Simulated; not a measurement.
# TiO2: a test of stability by relaxation, part 3 of 3

The task, for TiO2: disturb the structure and relax it again.

DFT r2SCAN, scalar-relativistic, plane waves, PAW. Earlier steps stand in the parts before.

## (7) Single point of the disturbed structure

input.yaml reads:

```yaml
crystal:
  lattice:
    - [4.7442565857, 0.4111196514, 0.4010087933]
    - [0.498817523, 5.0099685471, 0.2571068158]
    - [0.4318993109, 0.2282279031, 4.9795500404]
  atoms:
    - { symbol: Ti, position: [0.0002815357, 0.1671396194, 0.2544266428] }
    - { symbol: Ti, position: [0.5114556374, 0.3276436303, 0.7526438411] }
    - { symbol: Ti, position: [-0.006398403, 0.8188214341, 0.7376693965] }
    - { symbol: Ti, position: [0.5065829796, 0.6706816385, 0.2433332061] }
    - { symbol: O, position: [0.2572498238, 0.3755836589, 0.4243013147] }
    - { symbol: O, position: [0.2402694247, 0.1252646484, 0.9206148477] }
    - { symbol: O, position: [0.7818631761, 0.1170340359, 0.5753265565] }
    - { symbol: O, position: [0.7207147382, 0.3906026709, 0.0856858312] }
    - { symbol: O, position: [0.736813346, 0.6262263253, 0.5847313128] }
    - { symbol: O, position: [0.7476315296, 0.8814313938, 0.0764599622] }
    - { symbol: O, position: [0.2470774427, 0.8852969727, 0.4199930156] }
    - { symbol: O, position: [0.2564587691, 0.6142739717, 0.9248140726] }
basis:
  ecutwfc: 500
kpoints:
  mp_grid: { grid: [6, 4, 6] }
hamiltonian:
  xc: r2scan
scf:
  occupations: { method: gaussian, width: 0.05 }
output:
  forces: true
  stress: true
  eigenvalues: true
```

Started as:

```
> dft run input.yaml --threads 2 --pin off --max-ram 5120MiB --backend cpu --events-out ev --progress --plain --runs-dir out
```

What it wrote, shortened:

```text
Warning: RAYON_NUM_THREADS=2 ignored (pool sized by the plan → 2); use --threads N
[...]
Pseudopotentials: kind: paw
Pseudopotential: Ti, paw, valence charge 12, recommended cutoff 500 eV (meta_gga), Ti.paw
Pseudopotential: O, paw, valence charge 6, recommended cutoff 500 eV (meta_gga), O.paw
Functional definition: r2SCAN
[...]
Crystal: 12 atoms, lattice volume = 116.281 Å³
[...]
  atom   5  O      0.94576936     0.32403521     0.68480254
  atom   6  O     -0.44826587    -1.38848206    -0.22315253
  atom   7  O      0.42444610    -1.61063331    -0.57745766
  atom   8  O      1.41043642    -3.32260862    -2.02367680
[...]
--- Stress (GPa, compression-positive) ---
       22.079849     -35.502403     -34.183572
      -35.502403      45.044671      -5.036809
      -34.183568      -5.036809      19.463703
  P = ⅓ Tr σ = 28.8627 GPa (288.627 kbar)
--- Band table (eV; the first three rows and the last of 76) ---
[...]
```

Wall time 48 s (2 threads of Intel Xeon Platinum 8375C at 2.90GHz (Ice Lake), shared host); peak memory 0.91 GiB.

## (8) Relaxation of the disturbed structure

Edit input.yaml of step 7 so:

```diff
@@ -30 +30,10 @@
   eigenvalues: true
+  write_density: true
+  write_potential: true
+  elf: true
+  volumetric_format: npy
+relax:
+  adjacent_minimum: "off"
+  f_tol: 0.01
+  max_steps: 80
+  cell: { stress_tol: 0.1 }
```

Started as:

```
> dft run input.yaml --threads 2 --pin off --max-ram 5120MiB --backend cpu --events-out ev --progress --plain --runs-dir out
```

What it wrote:

```text
Warning: RAYON_NUM_THREADS=2 ignored (pool sized by the plan → 2); use --threads N
[... 10 set-up lines as earlier in the session ...]
Crystal: 12 atoms, lattice volume = 116.281 Å³
Basis set: ecut = 500 eV, 2947 PW (Γ), exchange–correlation on 144×160×160 points (64 copies of the dense FFT grid, shifted against one another)
Bands: 60, of which v1, the nominal top of the filled ones, is band 48 counted from 1 (47 counted from 0)
[... 1 set-up line as earlier in the session ...]
Space group: P1 (ITA 1), of the structure as read, at distance tolerance 4.9e-5 Å
k-points: 76 of 144 (time reversal used)
[... 10 set-up lines as earlier in the session ...]
SCF iter   1: F=—  HF=-14578.799798 eV  |F-HF|=—  |Δ(HF+E_count)|=         —  Δρ=3.11e-2  dr2=1.32e0  dr2_τ=1.01e0  ethr=1.77e-3  ⟨swp⟩=5.4  Hψ=17465  notcnv=0
preconditioner: auto → Resta (q_TF=auto, 2.643 Å⁻¹)  ε∞=7.3  [insulator: Δε(μ)=2.322 eV  Ē_g=10.987 eV  σ=0.050 eV  W_gap=1.00  n_scr=30 (ndim 8)  ℏωp=27.5 eV  f_vac=0.013  D(μ)=0.00/eV (n_scr^D=0)  ε∞_Penn≈7.3]
SCF iter   2: F=—  HF=-14578.886009 eV  |F-HF|=—  |Δ(HF+E_count)|=   8.62e-2  Δρ=1.43e-2  dr2=1.22e-1  dr2_τ=6.83e-2  ethr=1.38e-3  ⟨swp⟩=3.0  Hψ=9459  notcnv=0  defer=345
SCF iter   3: F=—  HF=-14578.872594 eV  |F-HF|=—  |Δ(HF+E_count)|=   1.34e-2  Δρ=4.98e-3  dr2=1.81e-2  dr2_τ=1.41e-3  ethr=1.27e-4  ⟨swp⟩=2.0  Hψ=6800  notcnv=0  defer=345
SCF iter   4: F=—  HF=-14578.871920 eV  |F-HF|=—  |Δ(HF+E_count)|=   6.74e-4  Δρ=2.03e-3  dr2=3.44e-3  dr2_τ=6.08e-4  ethr=1.89e-5  ⟨swp⟩=2.0  Hψ=6568  notcnv=0  defer=345
SCF iter   5: F=—  HF=-14578.871700 eV  |F-HF|=—  |Δ(HF+E_count)|=   2.20e-4  Δρ=5.94e-4  dr2=3.23e-4  dr2_τ=5.36e-5  ethr=3.58e-6  ⟨swp⟩=2.0  Hψ=6115  notcnv=0  defer=345
SCF iter   6: F=—  HF=-14578.871711 eV  |F-HF|=—  |Δ(HF+E_count)|=   1.14e-5  Δρ=2.16e-4  dr2=6.61e-5  dr2_τ=5.61e-6  ethr=3.36e-7  ⟨swp⟩=2.0  Hψ=6194  notcnv=0  defer=345
SCF iter   7: F=—  HF=-14578.871711 eV  |F-HF|=—  |Δ(HF+E_count)|=   5.61e-8  Δρ=1.09e-4  dr2=1.50e-5  dr2_τ=1.40e-6  ethr=6.88e-8  ⟨swp⟩=2.0  Hψ=6414  notcnv=0  defer=345
SCF iter   8: F=—  HF=-14578.871710 eV  |F-HF|=—  |Δ(HF+E_count)|=   7.75e-7  Δρ=3.13e-5  dr2=9.87e-7  dr2_τ=1.11e-7  ethr=1.57e-8  ⟨swp⟩=2.0  Hψ=6131  notcnv=0  defer=345
SCF iter   9: F=—  HF=-14578.871711 eV  |F-HF|=—  |Δ(HF+E_count)|=   2.22e-7  Δρ=1.54e-5  dr2=2.70e-7  dr2_τ=3.21e-8  ethr=1.03e-9  ⟨swp⟩=2.0  Hψ=6482  notcnv=0  defer=345
SCF iter  10: F=-14578.871711 eV  HF=-14578.871711 eV  |F-HF|=8.57e-10  |Δ(HF+E_count)|=   1.19e-8  Δρ=3.90e-6  dr2=1.75e-8  dr2_τ=1.56e-9  ethr=1.04e-10  ⟨swp⟩=13.9  Hψ=29900  notcnv=0
SCF 1 converged in 10 iterations: F = -14578.871711 eV  dr2 = 1.75e-8
relax step   1: F+E_penalty+E_count = -14578.87171068 eV  Δ(F+E_penalty+E_count) = +0.000e0 eV  max|allowed force component| = 4.165e0 eV/Å  Δτ_max = 0.0000 Å  P = +28.863 GPa  Ω = 116.281 Å³  (10 SCF iters, dr2 threshold 1.00e-7 eV, accepted)
[... from here on, the SCF cycles and remarks between the steps are left out ...]
relax step   2: F+E_penalty+E_count = -14582.74924225 eV  Δ(F+E_penalty+E_count) = -3.878e0 eV  max|allowed force component| = 2.045e0 eV/Å  Δτ_max = 0.0754 Å  P = +10.319 GPa  Ω = 120.161 Å³  energy of the carried Pulay correction = -3.661e-3 eV  (9 SCF iters, dr2 threshold 1.20e-6 eV, accepted)
relax step   3: F+E_penalty+E_count = -14584.60969674 eV  Δ(F+E_penalty+E_count) = -1.860e0 eV  max|allowed force component| = 6.069e-1 eV/Å  Δτ_max = 0.0749 Å  P = +4.726 GPa  Ω = 120.698 Å³  energy of the carried Pulay correction = -4.159e-3 eV  (8 SCF iters, dr2 threshold 1.20e-6 eV, accepted)
relax step   4: F+E_penalty+E_count = -14585.18180496 eV  Δ(F+E_penalty+E_count) = -5.721e-1 eV  max|allowed force component| = 1.502e-1 eV/Å  Δτ_max = 0.1277 Å  P = +0.060 GPa  Ω = 122.502 Å³  energy of the carried Pulay correction = -5.813e-3 eV  (9 SCF iters, dr2 threshold 1.20e-6 eV, accepted)
relax step   5: F+E_penalty+E_count = -14585.20722481 eV  Δ(F+E_penalty+E_count) = -2.542e-2 eV  max|allowed force component| = 2.961e-2 eV/Å  Δτ_max = 0.0416 Å  P = -0.316 GPa  Ω = 122.723 Å³  energy of the carried Pulay correction = -6.014e-3 eV  (7 SCF iters, dr2 threshold 1.20e-6 eV, accepted)
relax step   6: F+E_penalty+E_count = -14585.20872695 eV  Δ(F+E_penalty+E_count) = -1.502e-3 eV  max|allowed force component| = 3.631e-2 eV/Å  Δτ_max = 0.0116 Å  P = -0.283 GPa  Ω = 122.518 Å³  energy of the carried Pulay correction = -5.828e-3 eV  (6 SCF iters, dr2 threshold 1.12e-6 eV, accepted)
relax step   7: F+E_penalty+E_count = -14585.20927470 eV  Δ(F+E_penalty+E_count) = -5.477e-4 eV  max|allowed force component| = 2.083e-3 eV/Å  Δτ_max = 0.0039 Å  P = -0.026 GPa  Ω = 122.464 Å³  energy of the carried Pulay correction = -5.779e-3 eV  (5 SCF iters, dr2 threshold 2.79e-7 eV, accepted)
relax step   8: F+E_penalty+E_count = -14585.23461939 eV  Δ(F+E_penalty+E_count) = -2.534e-2 eV  max|allowed force component| = 2.408e-3 eV/Å  Δτ_max = 0.0000 Å  P = +0.296 GPa  Ω = 122.464 Å³  stress off target by 7.97e-1 GPa  SCF on the basis re-selected at this cell (its energy is not comparable with the rows above)  (7 SCF iters)
relax step   9: F+E_penalty+E_count = -14585.23554647 eV  Δ(F+E_penalty+E_count) = -9.271e-4 eV  max|allowed force component| = 1.584e-3 eV/Å  Δτ_max = 0.0069 Å  P = -0.003 GPa  Ω = 122.647 Å³  energy of the carried Pulay correction = -1.387e-4 eV  (5 SCF iters, dr2 threshold 1.20e-6 eV, accepted)
relax step  10: F+E_penalty+E_count = -14585.23568685 eV  Δ(F+E_penalty+E_count) = -1.404e-4 eV  max|allowed force component| = 1.537e-3 eV/Å  Δτ_max = 0.0000 Å  P = -0.005 GPa  Ω = 122.647 Å³  stress off target by 5.07e-2 GPa  SCF on the basis re-selected at this cell (its energy is not comparable with the rows above)  (6 SCF iters)
basis re-selected at this cell: Δ(F+E_penalty+E_count) = -1.404e-4 eV, ΔP = -0.002 GPa vs the last step (what re-selecting the basis moved, of the pressure what is left beyond the Pulay correction that the steps carried, after the strain that the cell walked since its last selection, with what the two solves' SCF thresholds leave and, on support functions, any second-order correction that the steps lacked; it is no measure of the basis error at this ecutwfc). This SCF's stress stands 5.07e-2 GPa from its target on what of the cell is left free (relax.cell.stress_tol is 1.00e-1 GPa) and its largest allowed force component is 1.54e-3 eV/Å (relax.f_tol is 1.00e-2 eV/Å): within both
SCF converged after 6 iterations
Free energy (F): -14585.235687 eV
Harris-Foulkes:  -14585.235687 eV  (|F-HF|=5.09e-11)
Internal energy: -14585.235687 eV  (E = F + TS)
E sigma→0 (E₀):  -14585.235687 eV
Fermi energy:    10.203976 eV
--- Per-component energies (eV) ---
  E_band       = -847.806364
  E_kinetic    = 2503.417736
  E_local      = -5959.346354  (includes V_loc(G=0)·N_el)
  E_nonlocal   = 384.789115
  E_hartree    = 2257.860125
  E_xc         = -965.966923
  E_vxc        = -1386.611493  (∫ρ·V_xc dr)
  E_paw        = -5495.393822  (= ΣΔE_a)
  E_vpaw       = -996.927472  (= ΣTr[D̂ρ^β])
  E_aug_tail   = 0.008537  (compensation charges beyond the density's cutoff)
  E_vtau       = 91.143098  (kinetic-family band-sum trace: ∫τ·v_τ [+ j·A + Jᵃ·Aᵃ] dr)
  E_ewald      = -7309.334744
  E_core_change = -1.269356  (= ΣΔE_core)
  E_smearing   = -0.000000  (= −TS)
  E_closure    = -0.000000  (closes the sum)
  Σ components = -14585.235687   (vs F -14585.235687, Δ=0.00e0)
--- Forces (eV/Å), atoms counted from 1 ---
  atom   1  Ti    -0.00047668     0.00002019     0.00032389
  atom   2  Ti     0.00070440    -0.00010222    -0.00037513
  atom   3  Ti     0.00072583     0.00149768    -0.00114153
  atom   4  Ti    -0.00136780     0.00068924     0.00002009
  atom   5  O     -0.00053893     0.00033662    -0.00153652
  atom   6  O      0.00056486    -0.00120240    -0.00067216
  atom   7  O     -0.00041233    -0.00124558     0.00089589
  atom   8  O     -0.00001626     0.00139846     0.00090620
  atom   9  O      0.00015425    -0.00105739     0.00126140
  atom  10  O     -0.00073873     0.00100987     0.00111012
  atom  11  O      0.00115753    -0.00007991    -0.00025725
  atom  12  O      0.00024460    -0.00126397    -0.00053276
  max |Σ_I F_I| component: 2.23e-6 eV/Å
--- Stress (GPa, compression-positive) ---
       -0.030663      -0.020551       0.003558
       -0.020552       0.045557       0.001184
        0.003558       0.001184      -0.029953
  P = ⅓ Tr σ = -0.0050 GPa (-0.050 kbar)
--- Band table (eV; the first three rows and the last of 76) ---
  k-point 0: bands = ["-49.9245", "-49.9012", "-49.8952", "-49.8888", "-25.3100", "-25.2299", "-25.2084", "-25.1303", "-25.1275", "-25.1195", "-25.0952", "-25.0761", "-25.0240", "-25.0159", "-24.9938", "-24.9907", "-10.1559", "-8.9566", "-8.7999", "-8.5876", "-8.5790", "-8.5245", "-8.3403", "-8.2381", "3.5781", "3.7263", "4.1596", "4.1986", "4.6406", "4.7000", "4.8350", "5.1838", "5.4653", "5.5638", "6.1381", "6.1661", "6.3106", "6.4246", "6.4295", "6.8911", "7.0407", "7.1155", "7.7614", "8.1280", "8.1729", "8.2424", "8.6575", "8.6808", "11.7624", "11.7759", "11.9078", "11.9508", "11.9622", "12.3909", "12.6914", "12.7698", "12.9284", "13.1579", "13.5590", "13.8205"]
[... 3 lines left out ...]
--- Relaxed structure (8 steps of the walk, 8 accepted, 2 SCFs on fresh bases) ---
  F+E_penalty+E_count = -14585.23568685 eV   max|allowed force component| = 1.537e-3 eV/Å   (the final SCF, on the basis selected at the relaxed cell)
  cell:  # Å, volume = 122.6474 Å³
    - [4.546229171505048, 0.0006963454024061927, -0.00011747638092507451]
    - [0.0010844413447879536, 5.511948521451824, -4.484629739776036e-5]
    - [8.341334910472176e-5, -4.12662160224897e-5, 4.894427394397169]
  atoms:
    - { symbol: Ti, position: [0.00012052995022650893, 0.1757472025494766, 0.25007790660994295] }
    - { symbol: Ti, position: [0.49988708280580724, 0.324240623605784, 0.7500749219153477] }
    - { symbol: Ti, position: [-0.00010331277219801932, 0.8242314743785565, 0.7499569871491986] }
    - { symbol: Ti, position: [0.5001239821016884, 0.6757453115919853, 0.24995490881304444] }
    - { symbol: O, position: [0.2711500887110166, 0.3818167848580055, 0.41918994948619004] }
    - { symbol: O, position: [0.22883311789354643, 0.11820886219859297, 0.9191723153877105] }
    - { symbol: O, position: [0.7711695967903435, 0.11822239646781788, 0.5808387185794113] }
    - { symbol: O, position: [0.7288243652134404, 0.38177726964232184, 0.08084317325035582] }
    - { symbol: O, position: [0.7288524856790578, 0.6182079870344301, 0.5808059367878363] }
    - { symbol: O, position: [0.7711558659311798, 0.8817843837961725, 0.08080448653296105] }
    - { symbol: O, position: [0.22880957305007177, 0.8818043413067911, 0.41913221485606283] }
    - { symbol: O, position: [0.2711766245458205, 0.6182133624700652, 0.9191484804319375] }
```

Wall time 9.5 min (2 threads of Intel Xeon Platinum 8375C at 2.90GHz (Ice Lake), shared host); peak memory 1 GiB.

Step by step:

| step | energy from step 1 (eV/cell) | largest force component (eV/Å) | pressure (GPa) | volume (Å³) |
| --- | --- | --- | --- | --- |
| 1 | 0.0000 | 4.1649 | 28.86 | 116.28 |
| 2 | -3.8775 | 2.0453 | 10.32 | 120.16 |
| 3 | -5.7380 | 0.6069 | 4.73 | 120.70 |
| 4 | -6.3101 | 0.1502 | 0.06 | 122.50 |
| 5 | -6.3355 | 0.0296 | -0.32 | 122.72 |
| 6 | -6.3370 | 0.0363 | -0.28 | 122.52 |
| 7 | -6.3376 | 0.0021 | -0.03 | 122.46 |
| 8 | -6.3629 | 0.0024 | 0.30 | 122.46 |
| 9 | -6.3638 | 0.0016 | 0.00 | 122.65 |
| 10 | -6.3640 | 0.0015 | -0.01 | 122.65 |

Step 1 is the start. Steps 8, 10 each repeat the geometry before them on a plane-wave basis chosen anew, so the energy can jump there without any move.

|  | before | after | change |
| --- | --- | --- | --- |
| a (Å) | 4.779 | 4.546 | -4.9 % |
| b (Å) | 5.041 | 5.512 | +9.3 % |
| c (Å) | 5.003 | 4.894 | -2.2 % |
| α (°) | 83.99 | 90.00 | +7.2 % |
| β (°) | 80.03 | 90.00 | +12.5 % |
| γ (°) | 79.16 | 89.98 | +13.7 % |
| volume (Å³/atom) | 9.69 | 10.22 | +5.5 % |
| shortest distance (Å) | 1.675 | 1.869 | +11.6 % |
| space group (0.01 Å) | P1 | Pbcn | changed |

Density in a lattice plane of the grid's cell (edges 4.55 and 4.89 Å, at 0.118 of the third edge), which holds O.

Values in e/Å³, 12 rows by 12 columns:
```
0.27 1.44 5.72 7.13 3.38 0.68 0.16 0.07 0.07 0.08 0.07 0.09
0.20 0.81 2.92 3.83 1.77 0.50 0.17 0.11 0.12 0.14 0.12 0.10
0.15 0.26 0.55 0.67 0.44 0.23 0.18 0.23 0.44 0.69 0.56 0.26
0.20 0.10 0.12 0.14 0.12 0.11 0.17 0.49 1.77 3.78 2.90 0.81
0.27 0.09 0.07 0.08 0.07 0.07 0.16 0.67 3.29 7.00 5.60 1.41
0.27 0.13 0.11 0.11 0.08 0.07 0.11 0.42 1.79 4.11 3.27 0.99
0.73 0.41 0.21 0.15 0.10 0.06 0.06 0.15 0.43 0.82 0.83 0.69
4.83 2.86 0.54 0.16 0.09 0.05 0.03 0.05 0.11 0.21 0.58 2.75
8.01 5.18 0.91 0.14 0.07 0.04 0.03 0.04 0.07 0.15 0.90 5.17
4.78 2.71 0.57 0.20 0.11 0.05 0.03 0.05 0.09 0.16 0.53 2.80
0.65 0.66 0.79 0.77 0.40 0.14 0.06 0.06 0.10 0.15 0.20 0.38
0.27 0.98 3.25 4.11 1.76 0.41 0.11 0.07 0.08 0.11 0.11 0.12
```
Columns run along the first of these edges and rows up along the second, over one cell in 12 and 12 even steps from the bottom left corner. Atoms in the plane (fractional): O at (0.23, 0.92), O at (0.77, 0.58).

ELF in the same plane.

Ten even steps from ' ' (0.01) to '@' (0.82):
```
==%%@@@@##++**@@@@@@**::                  ..
++%%@@@@**==**@@@@%%++::                  ..
--##@@@@%%%%%%@@@@##--..        ....        
..==%%@@@@@@@@@@##==..      ..--==++==::..  
  ..==##%%%%%%##==::      ::==##%%%%%%##==..
..  ..--======--..      ..==##@@@@@@@@@@%%==
--        ....        ..--##@@@@%%%%%%@@@@##
++..                  ::**@@@@@@**==**@@@@%%
==..                  ::**@@@@@@**++**@@@@%%
::                    ..++%%@@@@@@%%@@@@%%**
..                      --**%%@@@@@@@@##==::
----..                  ..--++##%%##++::::--
####**--..                  ::----::..::++**
**##%%**::                          ..++##**
==++##**::                          ::**##++
****##++..                          ::**%%##
##**++::..::----::                  ..--**##
----::--++######++--..                  ::--
..::++%%@@@@@@@@%%**--                      
::**@@@@@@@@@@@@@@%%++..                    
```
Columns run along the first of these edges and rows up along the second, over one cell in 22 and 20 even steps from the bottom left corner. Atoms in the plane (fractional): O at (0.23, 0.92), O at (0.77, 0.58).

Both are smooth fields of the valence electrons: close to the nuclei they are not physical.

Outside the cores ELF peaks at 0.84 in the shell around O, 0.6 Å from O; 0.84 beside O, off the lines to its neighbours, 0.6 Å from O.

## (9) Outcome

This closing draws on all 3 parts. Changes of volume or cell count from the first structure of part 1.

| quantity | value |
| --- | --- |
| cost of the disturbance (test of stability by relaxation, step 3) | 45.8 meV/atom |
| end of the relaxation, from the reference (test of stability by relaxation, step 3) | +0.0 meV/atom |
| final space group (test of stability by relaxation, step 3) | Pbcn (tolerance 0.05 Å; reference Pbcn) |
| volume change (test of stability by relaxation, step 3) | -0.02 % |
| cost of the disturbance (test of stability by relaxation, step 6) | 530.3 meV/atom |
| end of the relaxation, from the reference (test of stability by relaxation, step 6) | +0.0 meV/atom |
| final space group (test of stability by relaxation, step 6) | Pbcn (tolerance 0.05 Å; reference Pbcn) |
| volume change (test of stability by relaxation, step 6) | +0.00 % |

Test of stability by relaxation, step 3: the relaxation returns to the undisturbed structure, within 1.5 meV/atom: a sign of a true local minimum against this disturbance. Test of stability by relaxation, step 6: the relaxation returns to the undisturbed structure, within 1.5 meV/atom: a sign of a true local minimum against this disturbance.
